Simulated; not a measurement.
# An interface of InP on GaSb, part 2 of 4

Aim: for GaSb, strain InP to the base's plane, then build the interface, and read its line-up and energy.

DFT r2SCAN, scalar-relativistic, plane waves, PAW. The steps go on from the part before.

### Step 5. Band edges of the strained film

The COD entry's cell or inner coordinates are ideal or old and differ from later refinements, so a difference from it is no clean test against experiment.

File input.yaml:

```yaml
crystal:
  lattice:
    - [4.3361887558, 0.0, 2.26044e-05]
    - [-2.1680943779, 3.7552496181, -2.26044e-05]
    - [2.1681113762, -1.2517596867, 3.3391519534]
  atoms:
    - { symbol: In, position: [0.0030006207, -0.0030006207, -0.0090005959] }
    - { symbol: P, position: [0.7469993793, 0.2530006207, 0.7590005959] }
basis:
  ecutwfc: 500
kpoints:
  mp_grid: { grid: [9, 9, 11] }
  band_path: { path: [VBM, CBM], npoints: 2 }
hamiltonian:
  xc: r2scan
scf:
  occupations: { method: gaussian, width: 0.02 }
output:
  forces: true
  stress: true
  eigenvalues: true
```

Command:

```bash
$ dft run input.yaml --threads 2 --pin off --max-ram 5120MiB --backend cpu --events-out ev --progress --plain --runs-dir out
```

Output (excerpt; [...] marks lines left out):

```text
[...]
SCF converged after 6 iterations
Free energy (F): -6371.676163 eV
[...]
E sigma→0 (E₀):  -6371.676163 eV
Fermi energy:    6.292983 eV
[...]
--- Forces (eV/Å), atoms counted from 1 ---
  atom   1  In    -0.00000094     0.00000054     0.00112187
  atom   2  P      0.00000071    -0.00000041    -0.00109585
[...]
--- Stress (GPa, compression-positive) ---
       -4.848045       0.000250      -0.000033
        0.000250      -4.847757       0.000019
       -0.000033       0.000019       0.010127
  P = ⅓ Tr σ = -3.2286 GPa (-32.286 kbar)
--- Band table (eV; the first three rows and the last of 250) ---
  k-point 0: bands = ["-8.7113", "-8.7031", "-8.7031", "-8.5762", "-8.5762", "-5.6027", "5.7788", "5.7788", "6.0398", "6.5462", "10.1065", "10.1066", "10.7924"]
[...]
```

Run time: 14 s. Hardware: 2 threads of Intel Xeon 6975P-C (Granite Rapids), shared host; peak memory 0.71 GiB.

### Step 6. Changing settings: scf.algorithm density_mixing, accuracy low, ecutwfc left out

input.yaml: that of step 5 with these lines changed.

```diff
@@ -8,7 +8,4 @@
     - { symbol: P, position: [0.7469993793, 0.2530006207, 0.7590005959] }
-basis:
-  ecutwfc: 500
 kpoints:
   mp_grid: { grid: [9, 9, 11] }
-  band_path: { path: [VBM, CBM], npoints: 2 }
 hamiltonian:
@@ -17,5 +14,7 @@
   occupations: { method: gaussian, width: 0.02 }
+  algorithm: density_mixing
 output:
   forces: true
+  eigenvalues: true
   stress: true
-  eigenvalues: true
+accuracy: low
```

Command:

```bash
$ dft run input.yaml --threads 2 --pin off --max-ram 5120MiB --backend cpu --events-out ev --progress --plain --runs-dir out
```

Output (excerpt; [...] marks lines left out):

```text
Warning: 4 symmetry operations that the atoms keep within the bar at which the run's group was sought (crystal.symmetry.tolerance 1.0e-5, or twice it) were not taken beside the 2 unitary ones that the detection took (of a slab, those that keep its plane). If the more symmetric cell is [...]
settings of this run that can trade accuracy for cost: accuracy: low. Do not mix this run's numbers with those of runs without the same settings; the input reference describes each key
Warning: RAYON_NUM_THREADS=2 ignored (pool sized by the plan → 2); use --threads N
[...]
[... 1 set-up line as earlier in the session ...]
[...]
  atom   2  P      0.00000066    -0.00000038    -0.00110488
[...]
--- Stress (GPa, compression-positive) ---
       -4.848096       0.000250      -0.000033
        0.000250      -4.847808       0.000019
       -0.000033       0.000019       0.010071
  P = ⅓ Tr σ = -3.2286 GPa (-32.286 kbar)
--- Band table (eV; the first three rows and the last of 250) ---
  k-point 0: bands = ["-8.7113", "-8.7031", "-8.7031", "-8.5762", "-8.5762", "-5.6027", "5.7788", "5.7788", "6.0398", "6.5462", "10.1065", "10.1066", "10.7924"]
[...]
settings of this run that can trade accuracy for cost: accuracy: low. Do not mix this run's numbers with those of runs without the same settings; the input reference describes each key
```

Wall time 9.7 s (2 threads of Intel Xeon 6975P-C (Granite Rapids), shared host); peak memory 0.65 GiB.

| run | ending | energy change | pressure (GPa) | gap (eV) | force (eV/Å) | cycles | time |
| --- | --- | --- | --- | --- | --- | --- | --- |
| step 5 | converged | 0 | -3.2 | 0.51 | 0.00 | 6 | 14 s |
| variant | converged | +0.1 meV/atom | -3.2 | 0.51 | 0.00 | 6 | 9.7 s |

Changing the solver and accuracy level hardly moves the energy: +0.1 meV/atom.

### Step 7. The interface cell

6 atoms of InP (111) lie on 6 atoms of GaSb (111), repeated as a superlattice. The planes that meet are Ga and P at one interface, Sb and In at the other. The film continues the base's lattice.

The stack as built. Its planes from the bottom up:

```
plane  atoms per cell  height over the lowest (Å)
    1              Sb                        0.00
    2              Ga                        0.89
    3              Sb                        3.54
    4              Ga                        4.43
    5              Sb                        7.08
    6              Ga                        7.97
    7               P                       10.58
    8              In                       11.35
    9               P                       13.92
   10              In                       14.69
   11               P                       17.25
   12              In                       18.03
```

(Part 2 of 4 ends here.)
